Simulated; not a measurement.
# TaNO: field gradients as cell or settings change, part 2 of 4

More tests of how the quadrupolar parameters of TaNO respond to changes of cell, atoms or settings. The cell is a structure deposited in the COD. Its positions were relaxed in an earlier run. Planned: z stretched by -1 %, ions relaxed; z stretched by +1 %, ions relaxed; z stretched by +2 %, ions relaxed; z stretched by +3 %, ions relaxed.

DFT, PBE, plane-wave PAW, default files, scalar-relativistic, frozen cores.

**3. Z stretched by +1 %, ions relaxed**

Changes to input.yaml since step 2:

```diff
@@ -4,3 +4,3 @@
     - [6.4931, 1.94545, 0.0]
-    - [-2.01263, 0.0, 6.3530181]
+    - [-2.01263, 0.0, 6.4813619]
   atoms:
@@ -30,2 +30,6 @@
   efg: { quadrupole_moments_barn: { Ta: 3.17, "N": 0.02044, O: -0.02558 } }
+  write_density: true
+  write_potential: true
+  elf: true
+  volumetric_format: npy
 relax:
```

Started as:

```
$ dft run input.yaml --threads 4 --pin off --max-ram 8192MiB --backend cpu --events-out ev --progress --plain --runs-dir out
```

Output:

```text
Warning: output.stress: scf.convergence.dr2_threshold = 1e-7 eV (the SCF's general default) is looser than the 1.2e-9 eV advised for a printed stress (1e-10 eV for each atom of the cell: 12). What an SCF threshold leaves in a stress goes as its square root, and in the free energy as the threshold itself, and one threshold admits the most on a small cell: of the crystals measured, under no hybrid functional and no lock of the moments, on runs that ended without the residual-converged pass, on stresses that held no estimate of that error, the worst erred by over 100 MPa in a component at 1e-7 eV an atom and by under 5 at 1e-10. Every solve of this run answers to scf.convergence.dr2_threshold, and the tensor of one is reported: a single SCF on the reported geometry and on this run's grids (its basis.xc_grid and basis.ecutrho_ratio typed), with scf.convergence.dr2_threshold at 1.2e-9 eV or tighter, prints it and tightens no other solve. Else set scf.convergence.dr2_threshold to 1.2e-9 eV or tighter. The threshold is an SCF's pass mark: one that does not reach it within its budget of iterations ends unconverged, or closes short of it on a stop that the run arms, and scf.convergence.dr2_threshold's page says what that costs each kind of run
Warning: RAYON_NUM_THREADS=4 ignored (pool sized by the plan → 4); use --threads N
Ta: output.efg is read without spin–orbit coupling, which moves field gradients at and beside such atoms by some per cent and up to a factor of two; PAW files take it under magnetization.noncollinear and magnetization.spin_orbit
Engine: dft, x86_64-unknown-linux-gnu
Pseudopotentials: kind: paw
Pseudopotential: Ta, paw, valence charge 13, recommended cutoff 420 eV (normal), Ta.paw
Pseudopotential: N, paw, valence charge 5, recommended cutoff 420 eV (normal), N.paw
Pseudopotential: O, paw, valence charge 6, recommended cutoff 420 eV (normal), O.paw
Functional definition: PBE
  parameter kappa = 0.804
  parameter beta = 0.06672455060314922
  exchange = pbe_x(kappa = kappa, mu = beta*pi^2/3)
  correlation = pbe_c(beta = beta)
Crystal: 12 atoms, lattice volume = 163.745 Å³
Basis set: ecut = 420 eV, 3225 PW (Γ), exchange–correlation on 96×96×96 points (8 copies of the dense FFT grid, shifted against one another)
Bands: 60, of which v1, the nominal top of the filled ones, is band 48 counted from 1 (47 counted from 0)
Symmetry: 4 space group operations
Space group: C2/m (ITA 12), of the structure as read, at distance tolerance 5.5e-5 Å
k-points: 93 of 320
Non-local potential: Ta, projectors of the file, l = 0: 3, l = 1: 2, l = 2: 2, l = 3: 1
Non-local potential: N, projectors of the file, l = 0: 2, l = 1: 2, l = 2: 1
Non-local potential: O, projectors of the file, l = 0: 2, l = 1: 2, l = 2: 1
PAW form: soft (Blöchl's): semilocal exchange-correlation on the pseudo side does not see the compensation charge
PAW one-centre angular grid: Ta, 590 points (default); XC on 64 Gauss nodes
PAW one-centre angular grid: N, 110 points (default); XC on 64 Gauss nodes
PAW one-centre angular grid: O, 110 points (default); XC on 64 Gauss nodes
Initial density: superposition of atomic densities (neutral atoms: chi_scale 0, normalization atom), corrected by the library's trained network
Initial wavefunctions: pseudopotential atomic-orbital guess
Functional: x = pbe(κ = 0.804, μ = 0.2195149727645171), c = pbe(β = 0.06672455060314922)
SCF iter   1: F=—  HF=-43547.683416 eV  |F-HF|=—  |Δ(HF+E_count)|=         —  Δρ=4.12e-3  dr2=1.94e-2  ethr=1.77e-3  ⟨swp⟩=6.8  Hψ=21359  notcnv=0  defer=34
preconditioner: auto → Resta (q_TF=auto, 2.496 Å⁻¹)  ε∞=6.1  [insulator: Δε(μ)=2.233 eV  Ē_g=10.267 eV  σ=0.020 eV  W_gap=1.00  n_scr=46 (ndim 8)  ℏωp=23.2 eV  f_vac=0.116  D(μ)=0.00/eV (n_scr^D=0)  ε∞_Penn≈6.1]
SCF iter   2: F=—  HF=-43547.682484 eV  |F-HF|=—  |Δ(HF+E_count)|=   9.33e-4  Δρ=2.14e-3  dr2=3.65e-3  ethr=2.02e-5  ⟨swp⟩=2.0  Hψ=9565  notcnv=0  defer=514
SCF iter   3: F=—  HF=-43547.683480 eV  |F-HF|=—  |Δ(HF+E_count)|=   9.97e-4  Δρ=7.89e-4  dr2=9.13e-4  ethr=3.80e-6  ⟨swp⟩=2.0  Hψ=7530  notcnv=0  defer=514
SCF iter   4: F=—  HF=-43547.683710 eV  |F-HF|=—  |Δ(HF+E_count)|=   2.30e-4  Δρ=1.86e-4  dr2=6.39e-5  ethr=9.51e-7  ⟨swp⟩=2.0  Hψ=7614  notcnv=0  defer=514
SCF iter   5: F=—  HF=-43547.683768 eV  |F-HF|=—  |Δ(HF+E_count)|=   5.71e-5  Δρ=8.15e-5  dr2=1.43e-5  ethr=6.66e-8  ⟨swp⟩=2.0  Hψ=7562  notcnv=0  defer=514
SCF iter   6: F=-43547.683776 eV  HF=-43547.683779 eV  |F-HF|=2.61e-6  |Δ(HF+E_count)|=   1.10e-5  Δρ=5.98e-5  dr2=6.43e-6  ethr=1.04e-8  ⟨swp⟩=11.0  Hψ=50553  notcnv=0
SCF 1 converged in 6 iterations: F = -43547.683776 eV  dr2 = 6.43e-6
relax step   1: F+E_penalty+E_count = -43547.68377599 eV  Δ(F+E_penalty+E_count) = +0.000e0 eV  max|allowed force component| = 3.590e-1 eV/Å  Δτ_max = 0.0000 Å  (6 SCF iters, dr2 threshold 1.00e-5 eV, accepted)
Initial density: handed on by an earlier stage of this run
Initial wavefunctions: those handed on with the density
iter 1 solved again at ethr=3.44e-6 eV; its pass at ethr=3.10e-3 eV (dr2=3.30e-3 eV) is discarded
SCF iter   1: F=—  HF=-43547.692429 eV  |F-HF|=—  |Δ(HF+E_count)|=         —  Δρ=1.88e-3  dr2=3.22e-3  ethr=3.44e-6  ⟨swp⟩=2.0  Hψ=16477  notcnv=0  defer=509
preconditioner: auto → Resta (q_TF=auto, 2.496 Å⁻¹)  ε∞=6.1  [insulator: Δε(μ)=2.196 eV  Ē_g=10.273 eV  σ=0.020 eV  W_gap=1.00  n_scr=46 (ndim 8)  ℏωp=23.2 eV  f_vac=0.116  D(μ)=0.00/eV (n_scr^D=0)  ε∞_Penn≈6.1]
SCF iter   2: F=—  HF=-43547.691893 eV  |F-HF|=—  |Δ(HF+E_count)|=   5.37e-4  Δρ=8.83e-4  dr2=9.32e-4  ethr=3.36e-6  ⟨swp⟩=2.0  Hψ=7812  notcnv=0  defer=509
SCF iter   3: F=—  HF=-43547.691750 eV  |F-HF|=—  |Δ(HF+E_count)|=   1.42e-4  Δρ=4.28e-4  dr2=2.39e-4  ethr=9.70e-7  ⟨swp⟩=2.0  Hψ=7170  notcnv=0  defer=509
SCF iter   4: F=—  HF=-43547.691712 eV  |F-HF|=—  |Δ(HF+E_count)|=   3.82e-5  Δρ=7.98e-5  dr2=2.36e-5  ethr=2.49e-7  ⟨swp⟩=2.0  Hψ=7923  notcnv=0  defer=509
SCF iter   5: F=—  HF=-43547.691715 eV  |F-HF|=—  |Δ(HF+E_count)|=   2.77e-6  Δρ=6.67e-5  dr2=8.99e-6  ethr=8.39e-9  ⟨swp⟩=11.0  Hψ=50447  notcnv=0
SCF iter   6: F=-43547.691715 eV  HF=-43547.691715 eV  |F-HF|=4.28e-7  |Δ(HF+E_count)|=   4.86e-7  Δρ=1.92e-5  dr2=9.91e-7  ethr=8.39e-9  ⟨swp⟩=11.0  Hψ=42316  notcnv=0
SCF 2 converged in 6 iterations: F = -43547.691715 eV  dr2 = 9.91e-7
  Residual-converged pass: ⟨swp⟩=1.0  Hψ=5954  notcnv=0  max |occ|·‖R‖ = 7.1e-9 eV (tolerance 1.0e-8 eV)  dr2=9.91e-7  dr2_onsite=2.02e-8  max |Δocc| = 0.0e0
relax step   2: F+E_penalty+E_count = -43547.69171499 eV  Δ(F+E_penalty+E_count) = -7.939e-3 eV  max|allowed force component| = 7.818e-2 eV/Å  Δτ_max = 0.0122 Å  (6 SCF iters, dr2 threshold 8.06e-6 eV, accepted)
SCF iter   1: F=—  HF=-43547.692841 eV  |F-HF|=—  |Δ(HF+E_count)|=         —  Δρ=5.94e-4  dr2=2.45e-4  ethr=5.20e-6  ⟨swp⟩=2.0  Hψ=10741  notcnv=0  defer=512
preconditioner: auto → Resta (q_TF=auto, 2.496 Å⁻¹)  ε∞=6.1  [insulator: Δε(μ)=2.201 eV  Ē_g=10.270 eV  σ=0.020 eV  W_gap=1.00  n_scr=46 (ndim 8)  ℏωp=23.2 eV  f_vac=0.117  D(μ)=0.00/eV (n_scr^D=0)  ε∞_Penn≈6.1]
SCF iter   2: F=—  HF=-43547.692811 eV  |F-HF|=—  |Δ(HF+E_count)|=   2.95e-5  Δρ=3.09e-4  dr2=6.91e-5  ethr=2.55e-7  ⟨swp⟩=2.4  Hψ=9244  notcnv=0  defer=512
SCF iter   3: F=—  HF=-43547.692603 eV  |F-HF|=—  |Δ(HF+E_count)|=   2.08e-4  Δρ=1.31e-4  dr2=2.26e-5  ethr=7.20e-8  ⟨swp⟩=2.0  Hψ=7880  notcnv=0  defer=512
SCF iter   4: F=—  HF=-43547.692599 eV  |F-HF|=—  |Δ(HF+E_count)|=   3.55e-6  Δρ=2.21e-5  dr2=6.23e-7  ethr=2.35e-8  ⟨swp⟩=2.0  Hψ=7918  notcnv=0  defer=512
SCF iter   5: F=—  HF=-43547.692599 eV  |F-HF|=—  |Δ(HF+E_count)|=   2.40e-7  Δρ=1.09e-5  dr2=2.06e-7  ethr=1.04e-10  ⟨swp⟩=10.0  Hψ=39812  notcnv=0
SCF iter   6: F=-43547.692600 eV  HF=-43547.692599 eV  |F-HF|=1.19e-8  |Δ(HF+E_count)|=   1.11e-9  Δρ=2.69e-6  dr2=1.27e-8  ethr=1.04e-10  ⟨swp⟩=9.0  Hψ=36136  notcnv=0
SCF 3 converged in 6 iterations: F = -43547.692600 eV  dr2 = 1.27e-8
relax step   3: F+E_penalty+E_count = -43547.69259951 eV  Δ(F+E_penalty+E_count) = -8.845e-4 eV  max|allowed force component| = 3.493e-2 eV/Å  Δτ_max = 0.0051 Å  (6 SCF iters, accepted)
[... 8 lines left out ...]
relax step   4: F+E_penalty+E_count = -43547.69272698 eV  Δ(F+E_penalty+E_count) = -1.275e-4 eV  max|allowed force component| = 3.414e-2 eV/Å  Δτ_max = 0.0061 Å  (6 SCF iters, accepted)
SCF iter   1: F=—  HF=-43547.693075 eV  |F-HF|=—  |Δ(HF+E_count)|=         —  Δρ=1.92e-4  dr2=6.13e-5  ethr=2.49e-7  ⟨swp⟩=2.0  Hψ=10658  notcnv=0  defer=512
preconditioner: auto → Resta (q_TF=auto, 2.496 Å⁻¹)  ε∞=6.1  [insulator: Δε(μ)=2.198 eV  Ē_g=10.273 eV  σ=0.020 eV  W_gap=1.00  n_scr=46 (ndim 8)  ℏωp=23.2 eV  f_vac=0.116  D(μ)=0.00/eV (n_scr^D=0)  ε∞_Penn≈6.1]
SCF iter   2: F=—  HF=-43547.692868 eV  |F-HF|=—  |Δ(HF+E_count)|=   2.07e-4  Δρ=9.09e-5  dr2=1.29e-5  ethr=6.38e-8  ⟨swp⟩=2.5  Hψ=8607  notcnv=0  defer=512
SCF iter   3: F=—  HF=-43547.692865 eV  |F-HF|=—  |Δ(HF+E_count)|=   2.77e-6  Δρ=4.39e-5  dr2=2.69e-6  ethr=1.35e-8  ⟨swp⟩=2.0  Hψ=7555  notcnv=0  defer=512
SCF iter   4: F=—  HF=-43547.692865 eV  |F-HF|=—  |Δ(HF+E_count)|=   4.20e-7  Δρ=1.05e-5  dr2=2.50e-7  ethr=2.80e-9  ⟨swp⟩=2.0  Hψ=7942  notcnv=0  defer=512
SCF iter   5: F=-43547.692865 eV  HF=-43547.692865 eV  |F-HF|=6.84e-10  |Δ(HF+E_count)|=   1.90e-8  Δρ=3.74e-6  dr2=3.91e-8  ethr=1.04e-10  ⟨swp⟩=9.0  Hψ=36958  notcnv=0
SCF 5 converged in 5 iterations: F = -43547.692865 eV  dr2 = 3.91e-8
relax step   5: F+E_penalty+E_count = -43547.69286488 eV  Δ(F+E_penalty+E_count) = -1.379e-4 eV  max|allowed force component| = 1.791e-2 eV/Å  Δτ_max = 0.0023 Å  (5 SCF iters, accepted)
NSCF: frozen V_eff on 93 k-points
the band table was solved once a step of the walk had ended and its energy, with any forces and stress, was formed, with the checks that follow a solve (26861 applications of the Hamiltonian). They found nothing against the state; the energy, forces and stress were not computed again (output.eigenvalues in the input reference)
SCF converged after 5 iterations
Free energy (F): -43547.692865 eV
Harris-Foulkes:  -43547.692865 eV  (|F-HF|=6.84e-10)
Internal energy: -43547.692865 eV  (E = F + TS)
E sigma→0 (E₀):  -43547.692865 eV
Fermi energy:    10.133850 eV
--- Per-component energies (eV) ---
  E_band       = -881.911355
  E_kinetic    = 2674.611455
  E_local      = -6829.574927  (includes V_loc(G=0)·N_el)
  E_nonlocal   = 432.170082
  E_hartree    = 2502.498474
  E_xc         = -1405.189509
  E_vxc        = -1492.310292  (∫ρ·V_xc dr)
  E_paw        = -34728.429913  (= ΣΔE_a)
  E_vpaw       = -671.815343  (= ΣTr[D̂ρ^β])
  E_aug_tail   = 0.010620  (compensation charges beyond the density's cutoff)
  E_ewald      = -6193.789147
  E_smearing   = -0.000000  (= −TS)
  E_closure    = 0.000000  (closes the sum)
  Σ components = -43547.692865   (vs F -43547.692865, Δ=0.00e0)
--- Forces (eV/Å), atoms counted from 1 ---
  atom   1  Ta     0.00674568    -0.00000000     0.01462315
  atom   2  Ta    -0.00674568     0.00000000    -0.01462315
  atom   3  Ta     0.00255387     0.00000000    -0.01048352
  atom   4  Ta    -0.00255387    -0.00000000     0.01048352
  atom   5  N     -0.00749793    -0.00000000    -0.00152563
  atom   6  N      0.00749793     0.00000000     0.00152563
  atom   7  N      0.00223065     0.00000000    -0.00107364
  atom   8  N     -0.00223065    -0.00000000     0.00107364
  atom   9  O      0.00188049     0.00000000    -0.00474921
  atom  10  O     -0.00188049    -0.00000000     0.00474921
  atom  11  O     -0.00075345    -0.00000000     0.01790551
  atom  12  O      0.00075345     0.00000000    -0.01790551
  max |Σ_I F_I| component: 3.47e-18 eV/Å
--- Stress (GPa, compression-positive) ---
        3.242079       0.000000       0.002966
        0.000000       0.967100       0.000000
        0.002965       0.000000      -1.211314
  P = ⅓ Tr σ = 0.9993 GPa (9.993 kbar)
--- PAW observables at the nuclei: V_zz in 10²¹ V/m², potentials from the cell's mean, atoms counted from 1 ---
  atom   1  Ta V_zz =    +6.824664   η = 0.4149   by run symmetry: allowed   C_q = +523.1123 MHz
            electrostatic potential = -14487.884960 V   contact ρ = none
  atom   2  Ta V_zz =    +6.824664   η = 0.4149   by run symmetry: allowed   C_q = +523.1123 MHz
            electrostatic potential = -14487.884960 V   contact ρ = none
  atom   3  Ta V_zz =   +12.642656   η = 0.0376   by run symmetry: allowed   C_q = +969.0628 MHz
            electrostatic potential = -14488.262216 V   contact ρ = none
  atom   4  Ta V_zz =   +12.642656   η = 0.0376   by run symmetry: allowed   C_q = +969.0628 MHz
            electrostatic potential = -14488.262216 V   contact ρ = none
  atom   5  N  V_zz =    -0.572005   η = 0.3683   by run symmetry: allowed   C_q = -0.2827 MHz
            electrostatic potential = -519.239229 V   contact ρ = none
  atom   6  N  V_zz =    -0.572005   η = 0.3683   by run symmetry: allowed   C_q = -0.2827 MHz
            electrostatic potential = -519.239229 V   contact ρ = none
  atom   7  N  V_zz =    -1.928268   η = 0.7049   by run symmetry: allowed   C_q = -0.9530 MHz
            electrostatic potential = -519.472912 V   contact ρ = none
  atom   8  N  V_zz =    -1.928268   η = 0.7049   by run symmetry: allowed   C_q = -0.9530 MHz
            electrostatic potential = -519.472912 V   contact ρ = none
  atom   9  O  V_zz =    -2.717577   η = 0.9154   by run symmetry: allowed   C_q = +1.6809 MHz
            electrostatic potential = -626.610941 V   contact ρ = none
  atom  10  O  V_zz =    -2.717577   η = 0.9154   by run symmetry: allowed   C_q = +1.6809 MHz
            electrostatic potential = -626.610941 V   contact ρ = none
  atom  11  O  V_zz =    +1.649203   η = 0.4368   by run symmetry: allowed   C_q = -1.0201 MHz
            electrostatic potential = -626.809663 V   contact ρ = none
  atom  12  O  V_zz =    +1.649203   η = 0.4368   by run symmetry: allowed   C_q = -1.0201 MHz
            electrostatic potential = -626.809663 V   contact ρ = none
--- Band table (eV; the first three rows and the last of 93) ---
  k-point 0: bands = ["-58.8488", "-58.8440", "-58.4960", "-58.4872", "-25.4964", "-25.4424", "-25.4349", "-25.4270", "-25.3826", "-25.3166", "-25.1743", "-25.0697", "-25.0631", "-25.0303", "-24.9916", "-24.9222", "-9.1219", "-9.0107", "-8.1600", "-8.0490", "-4.7857", "-4.1013", "-3.5378", "-3.2303", "3.8945", "4.0041", "4.2377", "4.4691", "4.5133", "4.8078", "4.9642", "5.1726", "5.2993", "5.8323", "5.9743", "6.3444", "6.5871", "6.6317", "6.8638", "6.8701", "7.0026", "7.3087", "7.3488", "7.9854", "8.1537", "8.1779", "8.3492", "8.7295", "11.3915", "11.5915", "12.0660", "12.2447", "12.2597", "12.7516", "13.7769", "14.1295", "14.1743", "14.3486", "14.7159", "15.5485"]
  k-point 1: bands = ["-58.8488", "-58.8440", "-58.4960", "-58.4872", "-25.4899", "-25.4387", "-25.4351", "-25.4268", "-25.3784", "-25.3191", "-25.1822", "-25.0761", "-25.0634", "-25.0289", "-24.9917", "-24.9222", "-9.1063", "-9.0162", "-8.1408", "-8.0541", "-4.8227", "-4.1013", "-3.5221", "-3.2446", "3.8218", "3.9607", "4.1287", "4.4985", "4.5067", "4.7495", "4.9418", "5.2474", "5.5991", "5.9208", "5.9347", "6.4100", "6.5134", "6.6796", "6.7113", "6.9493", "7.0829", "7.3770", "7.5046", "7.6757", "8.0528", "8.1758", "8.3862", "8.6348", "11.2543", "11.7798", "12.0731", "12.2557", "12.5712", "12.8088", "13.4767", "14.0692", "14.1301", "14.3317", "14.8988", "15.5299"]
  k-point 2: bands = ["-58.8488", "-58.8440", "-58.4960", "-58.4872", "-25.4816", "-25.4352", "-25.4298", "-25.4265", "-25.3689", "-25.3224", "-25.2002", "-25.0843", "-25.0647", "-25.0263", "-24.9919", "-24.9221", "-9.0749", "-9.0317", "-8.1060", "-8.0645", "-4.8847", "-4.1013", "-3.4919", "-3.2719", "3.6598", "3.7329", "4.3376", "4.4964", "4.5088", "4.7629", "4.9105", "5.3321", "5.8710", "6.0215", "6.1273", "6.3579", "6.3736", "6.4861", "6.6784", "7.0719", "7.1083", "7.2050", "7.6405", "7.7964", "7.8970", "8.1706", "8.2305", "8.7227", "11.2478", "11.6441", "12.2432", "12.5885", "12.7563", "12.8185", "13.1889", "13.7319", "14.0142", "14.2053", "15.2511", "15.6270"]
  k-point 92: bands = ["-58.8487", "-58.8441", "-58.4960", "-58.4872", "-25.4746", "-25.4368", "-25.4256", "-25.4010", "-25.3726", "-25.3154", "-25.2030", "-25.1001", "-25.0772", "-25.0376", "-24.9915", "-24.9217", "-9.0586", "-9.0228", "-8.1010", "-8.0728", "-4.6667", "-4.1272", "-3.6844", "-3.3465", "3.8003", "3.8600", "4.0792", "4.2608", "4.4669", "4.7015", "4.7190", "5.4569", "5.8357", "5.9574", "6.1294", "6.4303", "6.4704", "6.7175", "6.8031", "7.0768", "7.1049", "7.1646", "7.4976", "7.6232", "7.9790", "8.4390", "8.6118", "8.7675", "11.5702", "11.8100", "12.3515", "12.3837", "12.8970", "13.0357", "13.2706", "13.4279", "13.5246", "14.0704", "15.1866", "15.3373"]
--- Relaxed structure (5 steps of the walk, 5 accepted, 0 SCFs on fresh bases) ---
  F+E_penalty+E_count = -43547.69286488 eV   max|allowed force component| = 1.791e-2 eV/Å
  atoms:
    - { symbol: Ta, position: [0.6030565851541455, 0.6030565851541455, 0.2098506691837351] }
    - { symbol: Ta, position: [0.39694341484585444, 0.39694341484585444, 0.7901493308162648] }
    - { symbol: Ta, position: [0.3109544051807217, 0.3109544051807217, 0.1952972137458827] }
    - { symbol: Ta, position: [0.6890455948192785, 0.6890455948192785, 0.8047027862541174] }
    - { symbol: N, position: [0.7590872021820078, 0.7590872021820078, 0.14726317090136445] }
    - { symbol: N, position: [0.24091279781799213, 0.24091279781799213, 0.8527368290986356] }
    - { symbol: N, position: [0.44548007720938576, 0.44548007720938576, 0.13523898568498927] }
    - { symbol: N, position: [0.5545199227906142, 0.5545199227906142, 0.8647610143150108] }
    - { symbol: O, position: [0.1339075864075273, 0.1339075864075273, 0.21264098296611925] }
    - { symbol: O, position: [0.8660924135924728, 0.8660924135924728, 0.7873590170338809] }
    - { symbol: O, position: [0.36011817770826965, 0.36011817770826965, 0.492535748858568] }
    - { symbol: O, position: [0.6398818222917303, 0.6398818222917303, 0.507464251141432] }
--- Löwdin populations: 12 sites ---
  site symbol       q [e]
     0     Ta     11.3788
     1     Ta     11.3788
     2     Ta     11.5001
     3     Ta     11.5001
     4      N      5.8461
     5      N      5.8461
     6      N      5.7524
     7      N      5.7524
     8      O      6.6832
     9      O      6.6832
    10      O      6.6277
    11      O      6.6277
  spilling = 0.004408 (of n_electrons = 96.000000)
```

It took 41 s on 4 threads of Intel Xeon 6975P-C (Granite Rapids), shared host; peak memory 1.1 GiB.

The steps of the relaxation:

| step | energy change (eV) | largest force component (eV/Å) |
| --- | --- | --- |
| 1 | 0.0000 | 0.359 |
| 2 | -0.0079 | 0.078 |
| 3 | -0.0088 | 0.035 |
| 4 | -0.0090 | 0.034 |
| 5 | -0.0091 | 0.018 |

Atom 2 and its like (Ta) moved farthest, 0.015 Å; the mean move was 0.010 Å.

At the end: gap on the mesh 2.20 eV, largest force 0.018 eV/Å, pressure 1.0 GPa.

Against step 2 (V_zz in 10²¹ V/m²):

| site | atoms | V_zz, step 2 | V_zz, step 3 | η, step 2 | η, step 3 |
| --- | --- | --- | --- | --- | --- |
| Ta1 | 1, 2 | -5.45 | 6.82 | 0.28 | 0.41 |
| Ta3 | 3, 4 | 14.52 | 12.64 | 0.47 | 0.04 |
| N5 | 5, 6 | -0.57 | -0.57 | 0.12 | 0.37 |
| N7 | 7, 8 | -1.82 | -1.93 | 0.95 | 0.70 |
| O9 | 9, 10 | -3.00 | -2.72 | 0.80 | 0.92 |
| O11 | 11, 12 | 1.05 | 1.65 | 0.68 | 0.44 |

The sizes of the gradients above 0.15 moved by 11 % in the median, 57 % at the site that moves most (small gradients counted from 0.15; O11, 1.05 to 1.65), with a change of sign at Ta1. With rigid cores the core electrons don't respond to the crystal's field.

Axes a, b and c in the maps are those of this run's conventional cell (a, b, c = 12.986, 3.891, 6.787 Å).

Density in a lattice plane of the grid's cell (edges 12.99 and 6.79 Å, at 0.000 of the third edge), which holds Ta and N and O.

Ten even steps from '0' (0.00 e/Å³) to '9' (7.14 e/Å³):
```
000002420131144124100100
000003311552132265205920
000000001430000132002200
000000000200000120000000
000000006910001960000000
000000002100000200000000
000220023100003410000000
002950256223125511330000
000100142144113102420000
000000000000000000000000
```
Columns run along the first of these edges and rows up along the second, over one cell in 24 and 10 even steps from the bottom left corner. Atoms in the plane (fractional): Ta at (0.60, 0.21), Ta at (0.40, 0.79), Ta at (0.31, 0.20), Ta at (0.69, 0.80), N at (0.76, 0.15), N at (0.24, 0.85), N at (0.45, 0.14), N at (0.55, 0.86), O at (0.13, 0.21), O at (0.87, 0.79), O at (0.36, 0.49), O at (0.64, 0.51).

ELF in the same plane.

Ten even steps from '0' (0.00) to '9' (0.82):
```
000069593583857669516993
000298785435989443749494
000268716871672376169971
000000026872004997113200
000000188593039588100000
000231179940027862000000
017996167327617861786200
049494734498953458789200
039961596675838539596000
000004642586268524640000
```
Columns run along the first of these edges and rows up along the second, over one cell in 24 and 10 even steps from the bottom left corner. Atoms in the plane (fractional): Ta at (0.60, 0.21), Ta at (0.40, 0.79), Ta at (0.31, 0.20), Ta at (0.69, 0.80), N at (0.76, 0.15), N at (0.24, 0.85), N at (0.45, 0.14), N at (0.55, 0.86), O at (0.13, 0.21), O at (0.87, 0.79), O at (0.36, 0.49), O at (0.64, 0.51).

Both are smooth fields of the valence electrons: close to the nuclei they are not physical.

The highest ELF values outside the cores: 0.84 in the shell around N, 0.6 Å from N; 0.83 in the shell around O, 0.6 Å from O; 0.83 beside O, off the lines to its neighbours, 0.6 Å from O.

(Continued in part 3 of 4.)
